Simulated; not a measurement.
# CH3AlCl2: a spread of methods and bases, part 2 of 2

Gaussian basis; the settings change from run to run.

## Step 6: HF/def2-TZVPD

This run has charge +1, multiplicity 2, relativity set to none.

The input, in.yaml:

```yaml
crystal:
  periodic: [false, false, false]
  atoms:
    - {symbol: C, position_ang: [-0.174130, 0.933582, -0.165960]}
    - {symbol: Al, position_ang: [0.173824, -0.938317, 0.139961]}
    - {symbol: Cl, position_ang: [1.788760, -1.562700, 1.311004]}
    - {symbol: Cl, position_ang: [-1.027122, -2.444756, -0.670400]}
    - {symbol: H, position_ang: [-1.052790, 1.084405, -0.795386]}
    - {symbol: H, position_ang: [-0.332683, 1.452459, 0.783615]}
    - {symbol: H, position_ang: [0.685342, 1.407429, -0.648535]}
basis:
  gaussian: {orbitals: def2-TZVPD}
total_charge: 1
magnetization: {spin_polarized: true, initial_magnetization: 1}
hamiltonian: {xc: {name: HF}, pseudopotentials: {relativity: none}}
output: {forces: true}
```

Launch:

```sh
dft run in.yaml --threads 4 --pin off --events-out ev --progress --plain --max-ram 10444MiB
```

Output:

```text
Functional definition: HF
  name "HF"
  cite "Fock, Z. Phys. 61, 126 (1930) doi:10.1007/BF01340294"
  parent pbe
  exchange = exact_x
  correlation = 0
1424 factors; their error is unknown
mean field evaluation 1: about -32660.4871 eV, gradient 2.0e1 eV
mean field evaluation 2: about -32662.5673 eV, gradient 7.9e0 eV
mean field evaluation 4: about -32663.0775 eV, gradient 1.4e0 eV
mean field evaluation 8: about -32663.1879 eV, gradient 3.0e-1 eV
mean field evaluation 16: about -32660.8048 eV, gradient 2.0e1 eV
mean field evaluation 32: about -32661.2934 eV, gradient 7.4e0 eV
mean field evaluation 64: about -32660.2767 eV, gradient 1.1e1 eV
mean field -32663.50264131 eV, -1200.3615819509 hartree, gradient 1.8e-5 eV, S^2 0.763574; 2 other end points of the search recorded, 0 dependent functions left out
the calculation of the forces begins
reference -32663.50264131 eV, -1200.3615819509 hartree; 28, 27 occupied and 171, 172 virtual orbitals, 1424 factors
Total energy: -32663.50264131 eV, -1200.3615819509 hartree
Atom 0 at    -0.174130     0.933582    -0.165960 Å, force    -1.154945     6.368888    -1.020856 eV/Å
Atom 1 at     0.173824    -0.938317     0.139961 Å, force     0.976643    -5.006059     0.850372 eV/Å
Atom 2 at     1.788760    -1.562700     1.311004 Å, force    -0.744479     0.961433    -0.560505 eV/Å
Atom 3 at    -1.027122    -2.444756    -0.670400 Å, force     0.307512     1.293137     0.179659 eV/Å
Atom 4 at    -1.052790     1.084405    -0.795386 Å, force    -0.053746    -1.253681     0.001454 eV/Å
Atom 5 at    -0.332683     1.452459     0.783615 Å, force     0.146568    -1.173437     0.539069 eV/Å
Atom 6 at     0.685342     1.407429    -0.648535 Å, force     0.522446    -1.190280     0.010807 eV/Å
Dipole moment:    -0.306403     1.616146    -0.268276 e Å
```

It took 10 s on 4 threads of Arm Neoverse V2, shared host; peak memory 0.91 GiB.

Largest force 6.553 eV/Å, ⟨S²⟩ 0.764.

## Step 7: wB97/def2-TZVP

Options: multiplicity 3, restricted open-shell orbitals, a point charge of 0.50 e beside it, high accuracy.

Changes to in.yaml since step 6:

```diff
@@ -11,6 +11,5 @@
 basis:
-  gaussian: {orbitals: def2-TZVPD}
-total_charge: 1
-magnetization: {spin_polarized: true, initial_magnetization: 1}
-hamiltonian: {xc: {name: HF}, pseudopotentials: {relativity: none}}
-output: {forces: true}
+  gaussian: {orbitals: def2-TZVP, point_charges: [{charge: 0.50, position_ang: [4.548, -0.642, -0.913]}]}
+magnetization: {spin_polarized: false, initial_magnetization: 2}
+hamiltonian: {xc: {name: wB97}}
+accuracy: high
```

Launched as before.

Output:

```text
Functional definition: wB97
  name "wB97"
  cite "Chai & Head-Gordon, J. Chem. Phys. 128, 084106 (2008) doi:10.1063/1.2834918"
  cite "Becke, J. Chem. Phys. 107, 8554 (1997) doi:10.1063/1.475007"
  parameter omega = 0.4/bohr
  parameter cx1 = 1.13116
  parameter cx2 = -2.74915
  parameter cx3 = 12.0900
  parameter cx4 = -5.71642
  parameter css1 = -2.55352
  parameter css2 = 11.8926
  parameter css3 = -26.9452
  parameter css4 = 17.0927
  parameter cos1 = 3.99051
  parameter cos2 = -17.0066
  parameter cos3 = 1.07292
  parameter cos4 = 8.88211
  # The coefficients of nought are those of the uniform gas.
  exchange = spin_sum(e_x_unif_sr(omega)*poly(b97_u_x, 1, cx1, cx2, cx3, cx4)) + exact_x_lr(omega)
  correlation = spin_sum(e_c_pw_same_spin*poly(b97_u_same, 1, css1, css2, css3, css4))
      + integral(e_c_pw_opposite_spin*poly(b97_u_opposite, 1, cos1, cos2, cos3, cos4))
2694 factors; integrals over basis functions are off by at most 2.1e-8 eV
637 factors; integrals over basis functions are off by at most 1.3e-8 eV
mean field evaluation 1: about -32722.4403 eV, gradient 3.4e1 eV
mean field evaluation 2: about -32722.4398 eV, gradient 3.4e1 eV
mean field evaluation 4: about -32725.5355 eV, gradient 1.1e1 eV
mean field evaluation 8: about -32726.4882 eV, gradient 2.9e0 eV
mean field evaluation 16: about -32726.7175 eV, gradient 2.2e-1 eV
mean field evaluation 32: about -32726.7206 eV, gradient 8.5e-5 eV
mean field -32726.72058393 eV, -1202.6847984915 hartree, gradient 4.3e-8 eV, S^2 2.000000; 4 other end points of the search recorded, 0 dependent functions left out
reference -32726.72058355 eV, -1202.6847984776 hartree; 29, 27 occupied and 131, 133 virtual orbitals, 2694 factors
Total energy: -32726.72058355 eV, -1202.6847984776 hartree
```

It took 48 s on 4 threads of Arm Neoverse V2, shared host; peak memory 1.2 GiB.

## Step 8: r2SCANh/aug-cc-pVTZ

Set apart from the defaults: unrestricted orbitals, density fitting with def2-universal-jkfit.

Changes to in.yaml since step 7:

```diff
@@ -11,5 +11,5 @@
 basis:
-  gaussian: {orbitals: def2-TZVP, point_charges: [{charge: 0.50, position_ang: [4.548, -0.642, -0.913]}]}
-magnetization: {spin_polarized: false, initial_magnetization: 2}
-hamiltonian: {xc: {name: wB97}}
-accuracy: high
+  gaussian: {orbitals: aug-cc-pVTZ, fitting: {mean_field: def2-universal-jkfit}}
+magnetization: {spin_polarized: true, initial_magnetization: 0}
+hamiltonian: {xc: {name: r2SCANh}}
+output: {forces: true}
```

Same command.

Output:

```text
Functional definition: r2SCANh
  name "r2SCANh"
  cite "Bursch, Neugebauer, Ehlert & Grimme, J. Chem. Phys. 156, 134105 (2022) doi:10.1063/5.0086040"
  cite "Furness, Kaplan, Ning, Perdew & Sun, J. Phys. Chem. Lett. 11, 8208 (2020) doi:10.1021/acs.jpclett.0c02405"
  cite "Furness, Kaplan, Ning, Perdew & Sun, J. Phys. Chem. Lett. 11, 9248 (2020) doi:10.1021/acs.jpclett.0c03077"
  parent r2scan
  parameter a = 0.1
  parameter k0 = 0.174
  parameter k1 = 0.065
  parameter a1 = 4.9479
  exchange = (1 - a)*r2scan_x(k0 = k0, k1 = k1, a1 = a1) + a*exact_x
  correlation = r2scan_c
513 factors; integrals over basis functions are off by at most 9.4e-1 eV
mean field evaluation 1: about -32723.0549 eV, gradient 4.2e1 eV
mean field evaluation 2: about -32717.7452 eV, gradient 4.8e1 eV
mean field evaluation 4: about -32731.1569 eV, gradient 2.6e0 eV
mean field evaluation 8: about -32731.1847 eV, gradient 2.0e-2 eV
mean field -32731.18468458 eV, -1202.8488511646 hartree, gradient 7.2e-5 eV, S^2 0.000000; 0 other end points of the search recorded, 0 dependent functions left out
the calculation of the forces begins
reference -32731.18470956 eV, -1202.8488520825 hartree; 28, 28 occupied and 237, 237 virtual orbitals, 513 factors
Total energy: -32731.18470956 eV, -1202.8488520825 hartree
Atom 0 at    -0.174130     0.933582    -0.165960 Å, force    -0.022486     0.031194    -0.017129 eV/Å
Atom 1 at     0.173824    -0.938317     0.139961 Å, force    -0.019773     0.105816    -0.017389 eV/Å
Atom 2 at     1.788760    -1.562700     1.311004 Å, force     0.078616    -0.028620     0.056985 eV/Å
Atom 3 at    -1.027122    -2.444756    -0.670400 Å, force    -0.057027    -0.070899    -0.038473 eV/Å
Atom 4 at    -1.052790     1.084405    -0.795386 Å, force     0.080472     0.009870     0.056923 eV/Å
Atom 5 at    -0.332683     1.452459     0.783615 Å, force     0.017572    -0.025808    -0.087193 eV/Å
Atom 6 at     0.685342     1.407429    -0.648535 Å, force    -0.077374    -0.021553     0.046276 eV/Å
Dipole moment:    -0.079971     0.413914    -0.069745 e Å
```

Run time: 11 s. Hardware: 4 threads of Arm Neoverse V2, shared host; peak memory 0.61 GiB.

Largest force 0.109 eV/Å, dipole 2.05 D, ⟨S²⟩ 0.000.

## Step 9: PBEsol/def2-TZVPD

Set apart from the defaults: atoms shaken by 0.15 Å.

The input, in.yaml:

```yaml
crystal:
  periodic: [false, false, false]
  atoms:
    - {symbol: C, position_ang: [-0.307844, 1.045360, -0.114104]}
    - {symbol: Al, position_ang: [0.096351, -1.065090, 0.353597]}
    - {symbol: Cl, position_ang: [1.817520, -1.404281, 1.487663]}
    - {symbol: Cl, position_ang: [-1.009814, -2.464349, -0.725671]}
    - {symbol: H, position_ang: [-1.117051, 0.902982, -0.879552]}
    - {symbol: H, position_ang: [-0.143988, 1.650421, 0.871904]}
    - {symbol: H, position_ang: [0.607717, 1.500629, -0.831542]}
basis:
  gaussian: {orbitals: def2-TZVPD}
hamiltonian: {xc: {name: PBEsol}}
```

Launched as before.

Output:

```text
Functional definition: PBEsol
  name "PBEsol"
  cite "Perdew et al., Phys. Rev. Lett. 100, 136406 (2008) doi:10.1103/PhysRevLett.100.136406"
  cite "Perdew, Burke & Ernzerhof, Phys. Rev. Lett. 77, 3865 (1996) doi:10.1103/PhysRevLett.77.3865"
  parent pbesol
  exchange = pbesol_x
  correlation = pbesol_c
1151 factors; their error is unknown
mean field evaluation 1: about -32652.3742 eV, gradient 6.2e1 eV
mean field evaluation 2: about -32627.9219 eV, gradient 9.2e1 eV
mean field evaluation 4: about -32661.6305 eV, gradient 9.9e0 eV
mean field evaluation 8: about -32661.8269 eV, gradient 1.7e-1 eV
mean field evaluation 16: about -32661.8072 eV, gradient 5.1e-4 eV
mean field -32661.80715769 eV, -1200.2992740772 hartree, gradient 1.8e-5 eV, S^2 0.000000; 0 other end points of the search recorded, 0 dependent functions left out
reference -32661.80722493 eV, -1200.2992765480 hartree; 28, 28 occupied and 171, 171 virtual orbitals, 1151 factors
Total energy: -32661.80722493 eV, -1200.2992765480 hartree
```

It took 1.6 s on 4 threads of Arm Neoverse V2, shared host; peak memory 0.26 GiB.

## Step 10: All runs side by side

```csv
level,charge,multiplicity,geometry,functions,energy (eV),time
PBE0/def2-SVPD,0,1,relaxed,122,-32709.503,1.4 s
BCCD(T)/6-31++G**,0,3,"shaken, point charge",106,-32677.861,21 s
CCSD/6-31G,0,1,relaxed,54,-32675.076,0.35 s
rPW86-PBE/ANO-RCC-VTZP,0,1,relaxed,174,-32855.512,6.5 s
HF/def2-TZVPD,1,2,relaxed,199,-32663.503,10 s
wB97/def2-TZVP,0,3,"relaxed, point charge",160,-32726.721,48 s
r2SCANh/aug-cc-pVTZ,0,1,relaxed,265,-32731.185,11 s
PBEsol/def2-TZVPD,0,1,shaken,199,-32661.807,1.6 s
```

## Step 11: Results

The summary covers parts 1 to 2.

| quantity | value |
| --- | --- |
| runs | 8 |
| quickest | CCSD/6-31G, 0.35 s |
| slowest | wB97/def2-TZVP, 48 s |
| spread of total energies, same state and geometry | 180.4 eV |
| dipole, same state and geometry | 2.03 to 2.13 D |

**Reading.** wB97/def2-TZVP took 137 times as long as CCSD/6-31G. The jobs differ in tasks and options as well as level. Total energies at one charge and spin differ by 180 eV between levels, so only differences within one level mean anything. Some of these runs are scalar-relativistic and others not, which shifts the totals of all-electron atoms past neon by eV; core potentials, where a basis has them, take the core out of the total altogether. At the PBE0-D4/def2-TZVP geometry and in the same state, runs without warnings or point charges leave forces up to 0.38 eV/Å (rPW86-PBE/ANO-RCC-VTZP). At that geometry and state the dipole changes by 5 % between the lowest and highest value.
